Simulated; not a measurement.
**C: a line through an energy map**

Aim: follow the energy of C (P6_3/mmc, No. 194; 4 atoms in the cell) along one coordinate, amplitude of mode 10 (1264 cm⁻¹), with the other held at normal strain along z = 4.67 %.

A COD entry behind a cell of this session may itself be a prediction, so a difference from it is no test against experiment.

Program: an electronic-structure code. Level of theory: DFT PBE, scalar-relativistic, plane waves, PAW. These are calculated values, not measurements.

38 further runs of the same task are left out: 38 set aside as unsound or not needed.

**1. Starting point**

The structure is hexagonal, space group P6_3/mmc (No. 194). Conventional cell: a = 2.512 Å, b = 2.512 Å, c = 4.180 Å, α = 90.00°, β = 90.00°, γ = 120.00°. C (site symmetry 3m) is surrounded by 4 C at 1.54 to 1.57 Å.

Structure file:

```xyz
4
Lattice="2.5116 0.0000 0.0000 -1.2558 2.1751 0.0000 0.0000 0.0000 4.1803" Properties=species:S:1:pos:R:3 pbc="T T T"
C     0.0000    1.4501    0.2622
C     1.2558    0.7250    2.3524
C     0.0000    1.4501    1.8279
C     1.2558    0.7250    3.9181
```

It is the result of an earlier relaxation at this level (volume 5.71 Å³/atom; gap on the mesh: 3.36 eV).

**2. What is varied**

The energy is mapped over a normal mode and a strain (zone-centre modes of the cell shown) (x along [1 0 0], y along [1 2 0], z along [0 0 1] of the conventional cell).

- amplitude of mode 10 (1264 cm⁻¹), largest displacement in the unstrained cell: 11 values from −0.060 to 0.060 Å
- normal strain along z: 7 values from −7.00 to 7.00 %

Nothing else is relaxed (the pattern is fixed in fractional coordinates). Energies count from the relaxed high-symmetry cell. Points are written as (first, second).

The modes come from a phonon run on the reference cell, made beforehand.

The patterns, per unit of each coordinate (Å):

```
atom     x1     y1      z1
  C1  0.000  0.000   1.000
  C2  0.000  0.000   1.000
  C3  0.000  0.000  -1.000
  C4  0.000  0.000  -1.000
```

**3. The run at (−0.060 Å, 4.67 %)**

File input.yaml:

```yaml
crystal:
  lattice:
    - [2.5116408682, 0.0, 0.0]
    - [-1.2558204341, 2.175144797, 0.0]
    - [0.0, 0.0, 4.3755146699]
  atoms:
    - { symbol: C, position: [0.3333333333, 0.6666666667, 0.0483783529] }
    - { symbol: C, position: [0.6666666667, 0.3333333333, 0.5483783529] }
    - { symbol: C, position: [0.3333333333, 0.6666666667, 0.4516216471] }
    - { symbol: C, position: [0.6666666667, 0.3333333333, 0.9516216471] }
basis:
  ecutwfc: 520.0
kpoints:
  mp_grid: { grid: [12, 12, 6] }
hamiltonian:
  xc: pbe
  pseudopotentials: { kind: paw, paw: { folder: soft_1 } }
scf:
  occupations: { method: gaussian, width: 0.05 }
output:
  forces: true
  stress: true
  eigenvalues: true
```

Launch:

```
$ dft run input.yaml --threads 1 --pin off --max-ram 2048MiB --backend cpu --events-out ev --progress --plain --runs-dir out
```

Log, cut to the lines that bear on the results:

```text
Warning: RAYON_NUM_THREADS=1 ignored (pool sized by the plan → 1); use --threads N
[...]
Pseudopotentials: kind: paw
Pseudopotential: C, paw, valence charge 4, recommended cutoff 420 eV (normal), <dir>
Functional definition: PBE
[...]
Crystal: 4 atoms, lattice volume = 23.904 Å³
Basis set: ecut = 520 eV, 665 PW (Γ), exchange–correlation on 40×40×72 points (8 copies of the dense FFT grid, shifted against one another)
Bands: 12, of which v1, the nominal top of the filled ones, is band 8 counted from 1 (7 counted from 0)
Symmetry: 24 space group operations
Space group: P63/mmc (ITA 194), of the structure as read, at distance tolerance 2.9e-5 Å
k-points: 76 of 864
[...]
SCF iter   1: F=—  HF=-1003.683816 eV  |F-HF|=—  |Δ(HF+E_count)|=         —  Δρ=1.32e-1  dr2=2.92e0  ethr=3.10e-3  ⟨swp⟩=5.1  Hψ=4816  notcnv=0
[...]
SCF iter   6: F=-1002.638714 eV  HF=-1002.638714 eV  |F-HF|=4.73e-9  |Δ(HF+E_count)|=   1.63e-7  Δρ=5.61e-6  dr2=2.93e-9  ethr=6.25e-10  ⟨swp⟩=5.4  Hψ=4459  notcnv=0
[...]
SCF converged after 6 iterations
Free energy (F): -1002.638714 eV
[...]
E sigma→0 (E₀):  -1002.638714 eV
Fermi energy:    14.597870 eV
[...]
--- Forces (eV/Å), atoms counted from 1 ---
  atom   1  C      0.00000000    -0.00000000     2.51372910
  atom   2  C      0.00000000     0.00000000     2.51372910
  atom   3  C      0.00000000    -0.00000000    -2.51372910
  atom   4  C      0.00000000     0.00000000    -2.51372910
[...]
--- Stress (GPa, compression-positive) ---
        0.759696      -0.000000       0.000000
       -0.000000       0.759696       0.000000
        0.000000       0.000000     -27.039481
  P = ⅓ Tr σ = -8.5067 GPa (-85.067 kbar)
--- Band table (eV; the first three rows and the last of 76) ---
  k-point 0: bands = ["-8.5141", "-4.1358", "0.3067", "9.6887", "9.6887", "11.6348", "11.6348", "14.2671", "14.9286", "18.6444", "18.6444", "21.0597"]
[...]
```

Wall time 3.5 s (1 thread of Arm Neoverse N1, shared host); peak memory 0.28 GiB.

That is 0.50 eV from the zero.

**4. Point (−0.048 Å, 4.67 %)**

File input.yaml:

```yaml
crystal:
  lattice:
    - [2.5116408682, 0.0, 0.0]
    - [-1.2558204341, 2.175144797, 0.0]
    - [0.0, 0.0, 4.3755146699]
  atoms:
    - { symbol: C, position: [0.3333333333, 0.6666666667, 0.0512489638] }
    - { symbol: C, position: [0.6666666667, 0.3333333333, 0.5512489638] }
    - { symbol: C, position: [0.3333333333, 0.6666666667, 0.4487510362] }
    - { symbol: C, position: [0.6666666667, 0.3333333333, 0.9487510362] }
basis:
  ecutwfc: 520.0
kpoints:
  mp_grid: { grid: [12, 12, 6] }
hamiltonian:
  xc: pbe
  pseudopotentials: { kind: paw, paw: { folder: soft_1 } }
scf:
  occupations: { method: gaussian, width: 0.05 }
output:
  forces: true
  stress: true
  eigenvalues: true
```

Launch:

```
$ dft run input.yaml --threads 1 --pin off --max-ram 2048MiB --backend cpu --events-out ev --progress --plain --runs-dir out
```

Log, cut to the lines that bear on the results:

```text
[...]
SCF converged after 6 iterations
Free energy (F): -1002.754895 eV
[...]
E sigma→0 (E₀):  -1002.754895 eV
Fermi energy:    14.540076 eV
[...]
--- Forces (eV/Å), atoms counted from 1 ---
  atom   1  C      0.00000000    -0.00000000     2.09946857
  atom   2  C      0.00000000     0.00000000     2.09946857
  atom   3  C      0.00000000    -0.00000000    -2.09946857
  atom   4  C     -0.00000000     0.00000000    -2.09946857
[...]
--- Stress (GPa, compression-positive) ---
        0.460507       0.000000       0.000000
        0.000000       0.460507       0.000000
        0.000000       0.000000     -32.846680
  P = ⅓ Tr σ = -10.6419 GPa (-106.419 kbar)
--- Band table (eV; the first three rows and the last of 76) ---
  k-point 0: bands = ["-8.4920", "-4.0616", "0.1954", "9.7884", "9.7884", "11.8247", "11.8247", "13.8414", "15.2387", "18.5503", "18.5503", "21.0933"]
[...]
```

Run time: 3.5 s. Hardware: 1 thread of Arm Neoverse N1, shared host; peak memory 0.28 GiB.

Energy on the map's scale: 0.38 eV.

**5. Grid point (−0.024 Å, 4.67 %)**

File input.yaml:

```yaml
crystal:
  lattice:
    - [2.5116408682, 0.0, 0.0]
    - [-1.2558204341, 2.175144797, 0.0]
    - [0.0, 0.0, 4.3755146699]
  atoms:
    - { symbol: C, position: [0.3333333333, 0.6666666667, 0.0569901855] }
    - { symbol: C, position: [0.6666666667, 0.3333333333, 0.5569901855] }
    - { symbol: C, position: [0.3333333333, 0.6666666667, 0.4430098145] }
    - { symbol: C, position: [0.6666666667, 0.3333333333, 0.9430098145] }
basis:
  ecutwfc: 520.0
kpoints:
  mp_grid: { grid: [12, 12, 6] }
hamiltonian:
  xc: pbe
  pseudopotentials: { kind: paw, paw: { folder: soft_1 } }
scf:
  occupations: { method: gaussian, width: 0.05 }
output:
  forces: true
  stress: true
  eigenvalues: true
```

Launch:

```
$ dft run input.yaml --threads 1 --pin off --max-ram 2048MiB --backend cpu --events-out ev --progress --plain --runs-dir out
```

Log, cut to the lines that bear on the results:

```text
[...]
SCF converged after 6 iterations
Free energy (F): -1002.916097 eV
[...]
E sigma→0 (E₀):  -1002.916097 eV
Fermi energy:    14.453884 eV
[...]
--- Forces (eV/Å), atoms counted from 1 ---
  atom   1  C     -0.00000000    -0.00000000     1.06353960
  atom   2  C      0.00000000     0.00000000     1.06353960
  atom   3  C     -0.00000000    -0.00000000    -1.06353960
  atom   4  C      0.00000000     0.00000000    -1.06353960
[...]
--- Stress (GPa, compression-positive) ---
       -0.172550      -0.000000       0.000000
       -0.000000      -0.172550       0.000000
        0.000000       0.000000     -42.859691
  P = ⅓ Tr σ = -14.4016 GPa (-144.016 kbar)
--- Band table (eV; the first three rows and the last of 76) ---
  k-point 0: bands = ["-8.4499", "-3.9008", "-0.0590", "9.9849", "9.9849", "12.2265", "12.2265", "13.0004", "15.9074", "18.3350", "18.3350", "21.1736"]
[...]
```

It took 4.2 s on 1 thread of Arm Neoverse N1, shared host; peak memory 0.28 GiB.

On the map this point reads 0.22 eV.

**6. Grid point (−0.012 Å, 4.67 %)**

File input.yaml:

```yaml
crystal:
  lattice:
    - [2.5116408682, 0.0, 0.0]
    - [-1.2558204341, 2.175144797, 0.0]
    - [0.0, 0.0, 4.3755146699]
  atoms:
    - { symbol: C, position: [0.3333333333, 0.6666666667, 0.0598607964] }
    - { symbol: C, position: [0.6666666667, 0.3333333333, 0.5598607964] }
    - { symbol: C, position: [0.3333333333, 0.6666666667, 0.4401392036] }
    - { symbol: C, position: [0.6666666667, 0.3333333333, 0.9401392036] }
basis:
  ecutwfc: 520.0
kpoints:
  mp_grid: { grid: [12, 12, 6] }
hamiltonian:
  xc: pbe
  pseudopotentials: { kind: paw, paw: { folder: soft_1 } }
scf:
  occupations: { method: gaussian, width: 0.05 }
output:
  forces: true
  stress: true
  eigenvalues: true
```

Launch:

```
$ dft run input.yaml --threads 1 --pin off --max-ram 2048MiB --backend cpu --events-out ev --progress --plain --runs-dir out
```

Log, cut to the lines that bear on the results:

```text
[...]
SCF converged after 6 iterations
Free energy (F): -1002.954278 eV
[...]
E sigma→0 (E₀):  -1002.954278 eV
Fermi energy:    14.425630 eV
[...]
--- Forces (eV/Å), atoms counted from 1 ---
  atom   1  C     -0.00000000    -0.00000000     0.44555614
  atom   2  C      0.00000000     0.00000000     0.44555614
  atom   3  C      0.00000000    -0.00000000    -0.44555614
  atom   4  C      0.00000000     0.00000000    -0.44555614
[...]
--- Stress (GPa, compression-positive) ---
       -0.424744      -0.000000       0.000000
        0.000000      -0.424744       0.000000
        0.000000       0.000000     -47.012778
  P = ⅓ Tr σ = -15.9541 GPa (-159.541 kbar)
--- Band table (eV; the first three rows and the last of 76) ---
  k-point 0: bands = ["-8.4307", "-3.8148", "-0.2024", "10.0794", "10.0794", "12.4371", "12.4371", "12.5858", "16.2654", "18.2130", "18.2130", "21.2201"]
[...]
```

Run time: 4.2 s. Hardware: 1 thread of Arm Neoverse N1, shared host; peak memory 0.28 GiB.

Energy on the map's scale: 0.18 eV.

**7. Grid point (0.000 Å, 4.67 %)**

File input.yaml:

```yaml
crystal:
  lattice:
    - [2.5116408682, 0.0, 0.0]
    - [-1.2558204341, 2.175144797, 0.0]
    - [0.0, 0.0, 4.3755146699]
  atoms:
    - { symbol: C, position: [0.3333333333, 0.6666666667, 0.0627314073] }
    - { symbol: C, position: [0.6666666667, 0.3333333333, 0.5627314073] }
    - { symbol: C, position: [0.3333333333, 0.6666666667, 0.4372685927] }
    - { symbol: C, position: [0.6666666667, 0.3333333333, 0.9372685927] }
basis:
  ecutwfc: 520.0
kpoints:
  mp_grid: { grid: [12, 12, 6] }
hamiltonian:
  xc: pbe
  pseudopotentials: { kind: paw, paw: { folder: soft_1 } }
scf:
  occupations: { method: gaussian, width: 0.05 }
output:
  forces: true
  stress: true
  eigenvalues: true
```

Launch:

```
$ dft run input.yaml --threads 1 --pin off --max-ram 2048MiB --backend cpu --events-out ev --progress --plain --runs-dir out
```

Log, cut to the lines that bear on the results:

```text
Warning: RAYON_NUM_THREADS=1 ignored (pool sized by the plan → 1); use --threads N
[...]
[... 3 set-up lines as earlier in the session ...]
[...]
Crystal: 4 atoms, lattice volume = 23.904 Å³
Basis set: ecut = 520 eV, 665 PW (Γ), exchange–correlation on 40×40×72 points (8 copies of the dense FFT grid, shifted against one another)
Bands: 12, of which v1, the nominal top of the filled ones, is band 8 counted from 1 (7 counted from 0)
[... 2 set-up lines as earlier in the session ...]
k-points: 76 of 864
[...]
SCF iter   1: F=—  HF=-1003.931566 eV  |F-HF|=—  |Δ(HF+E_count)|=         —  Δρ=1.28e-1  dr2=2.78e0  ethr=3.10e-3  ⟨swp⟩=5.0  Hψ=4812  notcnv=0
[...]
the search or the solves at the SCF's close seem to have found levels that the self-consistency loop had missed (the run counts 1). By its estimate they hold under 1e-12 electrons; where the run keeps them, the occupations were computed again with them
[...]
SCF converged after 6 iterations
Free energy (F): -1002.959816 eV
[...]
E sigma→0 (E₀):  -1002.959816 eV
Fermi energy:    14.382240 eV
[...]
--- Forces (eV/Å), atoms counted from 1 ---
  atom   1  C     -0.00000000    -0.00000000    -0.23541015
  atom   2  C      0.00000000     0.00000000    -0.23541015
  atom   3  C     -0.00000000    -0.00000000     0.23541015
  atom   4  C     -0.00000000     0.00000000     0.23541015
[...]
--- Stress (GPa, compression-positive) ---
       -0.578494      -0.000000       0.000000
        0.000000      -0.578494       0.000000
        0.000000       0.000000     -50.556589
  P = ⅓ Tr σ = -17.2379 GPa (-172.379 kbar)
--- Band table (eV; the first three rows and the last of 76) ---
  k-point 0: bands = ["-8.4134", "-3.7254", "-0.3565", "10.1701", "10.1701", "12.1756", "12.6535", "12.6535", "16.6390", "18.0808", "18.0808", "21.2708"]
[...]
```

Wall time 4.3 s (1 thread of Arm Neoverse N1, shared host); peak memory 0.28 GiB.

On the map this point reads 0.18 eV.

**8. The run at (0.012 Å, 4.67 %)**

File input.yaml:

```yaml
crystal:
  lattice:
    - [2.5116408682, 0.0, 0.0]
    - [-1.2558204341, 2.175144797, 0.0]
    - [0.0, 0.0, 4.3755146699]
  atoms:
    - { symbol: C, position: [0.3333333333, 0.6666666667, 0.0656020182] }
    - { symbol: C, position: [0.6666666667, 0.3333333333, 0.5656020182] }
    - { symbol: C, position: [0.3333333333, 0.6666666667, 0.4343979818] }
    - { symbol: C, position: [0.6666666667, 0.3333333333, 0.9343979818] }
basis:
  ecutwfc: 520.0
kpoints:
  mp_grid: { grid: [12, 12, 6] }
hamiltonian:
  xc: pbe
  pseudopotentials: { kind: paw, paw: { folder: soft_1 } }
scf:
  occupations: { method: gaussian, width: 0.05 }
output:
  forces: true
  stress: true
  eigenvalues: true
```

Launch:

```
$ dft run input.yaml --threads 1 --pin off --max-ram 2048MiB --backend cpu --events-out ev --progress --plain --runs-dir out
```

Log, cut to the lines that bear on the results:

```text
[...]
SCF converged after 6 iterations
Free energy (F): -1002.929624 eV
[...]
E sigma→0 (E₀):  -1002.929624 eV
Fermi energy:    14.342268 eV
[...]
--- Forces (eV/Å), atoms counted from 1 ---
  atom   1  C     -0.00000000    -0.00000000    -0.97626157
  atom   2  C      0.00000000     0.00000000    -0.97626157
  atom   3  C      0.00000000    -0.00000000     0.97626157
  atom   4  C      0.00000000     0.00000000     0.97626157
[...]
--- Stress (GPa, compression-positive) ---
       -0.595126      -0.000000       0.000000
       -0.000000      -0.595126       0.000000
        0.000000       0.000000     -53.448849
  P = ⅓ Tr σ = -18.2130 GPa (-182.130 kbar)
--- Band table (eV; the first three rows and the last of 76) ---
  k-point 0: bands = ["-8.3983", "-3.6329", "-0.5213", "10.2557", "10.2557", "11.7701", "12.8752", "12.8752", "17.0279", "17.9380", "17.9380", "21.3254"]
[...]
```

Wall time 3.6 s (1 thread of Arm Neoverse N1, shared host); peak memory 0.28 GiB.

On the map this point reads 0.21 eV.

**9. Point (0.024 Å, 4.67 %)**

File input.yaml:

```yaml
crystal:
  lattice:
    - [2.5116408682, 0.0, 0.0]
    - [-1.2558204341, 2.175144797, 0.0]
    - [0.0, 0.0, 4.3755146699]
  atoms:
    - { symbol: C, position: [0.3333333333, 0.6666666667, 0.0684726291] }
    - { symbol: C, position: [0.6666666667, 0.3333333333, 0.5684726291] }
    - { symbol: C, position: [0.3333333333, 0.6666666667, 0.4315273709] }
    - { symbol: C, position: [0.6666666667, 0.3333333333, 0.9315273709] }
basis:
  ecutwfc: 520.0
kpoints:
  mp_grid: { grid: [12, 12, 6] }
hamiltonian:
  xc: pbe
  pseudopotentials: { kind: paw, paw: { folder: soft_1 } }
scf:
  occupations: { method: gaussian, width: 0.05 }
output:
  forces: true
  stress: true
  eigenvalues: true
```

Launch:

```
$ dft run input.yaml --threads 1 --pin off --max-ram 2048MiB --backend cpu --events-out ev --progress --plain --runs-dir out
```

Log, cut to the lines that bear on the results:

```text
Warning: RAYON_NUM_THREADS=1 ignored (pool sized by the plan → 1); use --threads N
[...]
[... 3 set-up lines as earlier in the session ...]
[...]
Crystal: 4 atoms, lattice volume = 23.904 Å³
Basis set: ecut = 520 eV, 665 PW (Γ), exchange–correlation on 40×40×72 points (8 copies of the dense FFT grid, shifted against one another)
Bands: 12, of which v1, the nominal top of the filled ones, is band 8 counted from 1 (7 counted from 0)
[... 2 set-up lines as earlier in the session ...]
k-points: 76 of 864
[...]
SCF iter   1: F=—  HF=-1003.810215 eV  |F-HF|=—  |Δ(HF+E_count)|=         —  Δρ=1.26e-1  dr2=2.73e0  ethr=3.10e-3  ⟨swp⟩=5.1  Hψ=4802  notcnv=0
[...]
SCF iter   6: F=-1002.860769 eV  HF=-1002.860769 eV  |F-HF|=1.34e-10  |Δ(HF+E_count)|=   1.54e-7  Δρ=2.02e-6  dr2=7.54e-10  ethr=3.76e-10  ⟨swp⟩=2.2  Hψ=3308  notcnv=0
[...]
SCF converged after 6 iterations
Free energy (F): -1002.860769 eV
[...]
E sigma→0 (E₀):  -1002.860769 eV
Fermi energy:    14.302219 eV
[...]
--- Forces (eV/Å), atoms counted from 1 ---
  atom   1  C     -0.00000000    -0.00000000    -1.77394920
  atom   2  C      0.00000000     0.00000000    -1.77394920
  atom   3  C      0.00000000    -0.00000000     1.77394920
  atom   4  C     -0.00000000     0.00000000     1.77394920
[...]
--- Stress (GPa, compression-positive) ---
       -0.440241       0.000000       0.000000
        0.000000      -0.440241       0.000000
        0.000000       0.000000     -55.634358
  P = ⅓ Tr σ = -18.8383 GPa (-188.383 kbar)
--- Band table (eV; the first three rows and the last of 76) ---
  k-point 0: bands = ["-8.3860", "-3.5378", "-0.6965", "10.3353", "10.3353", "11.3694", "13.1016", "13.1016", "17.4317", "17.7844", "17.7844", "21.3836"]
[...]
```

Wall time 3.6 s (1 thread of Arm Neoverse N1, shared host); peak memory 0.28 GiB.

That is 0.28 eV from the zero.

**10. Grid point (0.036 Å, 4.67 %)**

File input.yaml:

```yaml
crystal:
  lattice:
    - [2.5116408682, 0.0, 0.0]
    - [-1.2558204341, 2.175144797, 0.0]
    - [0.0, 0.0, 4.3755146699]
  atoms:
    - { symbol: C, position: [0.3333333333, 0.6666666667, 0.0713432399] }
    - { symbol: C, position: [0.6666666667, 0.3333333333, 0.5713432399] }
    - { symbol: C, position: [0.3333333333, 0.6666666667, 0.4286567601] }
    - { symbol: C, position: [0.6666666667, 0.3333333333, 0.9286567601] }
basis:
  ecutwfc: 520.0
kpoints:
  mp_grid: { grid: [12, 12, 6] }
hamiltonian:
  xc: pbe
  pseudopotentials: { kind: paw, paw: { folder: soft_1 } }
scf:
  occupations: { method: gaussian, width: 0.05 }
output:
  forces: true
  stress: true
  eigenvalues: true
```

Launch:

```
$ dft run input.yaml --threads 1 --pin off --max-ram 2048MiB --backend cpu --events-out ev --progress --plain --runs-dir out
```

Log, cut to the lines that bear on the results:

```text
[...]
SCF converged after 6 iterations
Free energy (F): -1002.750470 eV
[...]
E sigma→0 (E₀):  -1002.750470 eV
Fermi energy:    14.262106 eV
[...]
--- Forces (eV/Å), atoms counted from 1 ---
  atom   1  C     -0.00000000    -0.00000000    -2.62559527
  atom   2  C      0.00000000     0.00000000    -2.62559527
  atom   3  C     -0.00000000    -0.00000000     2.62559527
  atom   4  C      0.00000000     0.00000000     2.62559527
[...]
--- Stress (GPa, compression-positive) ---
       -0.083642       0.000000       0.000000
       -0.000000      -0.083642       0.000000
        0.000000       0.000000     -57.043300
  P = ⅓ Tr σ = -19.0702 GPa (-190.702 kbar)
--- Band table (eV; the first three rows and the last of 76) ---
  k-point 0: bands = ["-8.3768", "-3.4403", "-0.8818", "10.4078", "10.4078", "10.9739", "13.3324", "13.3324", "17.6197", "17.6197", "17.8502", "21.4451"]
[...]
```

It took 3.7 s on 1 thread of Arm Neoverse N1, shared host; peak memory 0.28 GiB.

That is 0.39 eV from the zero.

(Part 1 of 2 ends here.)
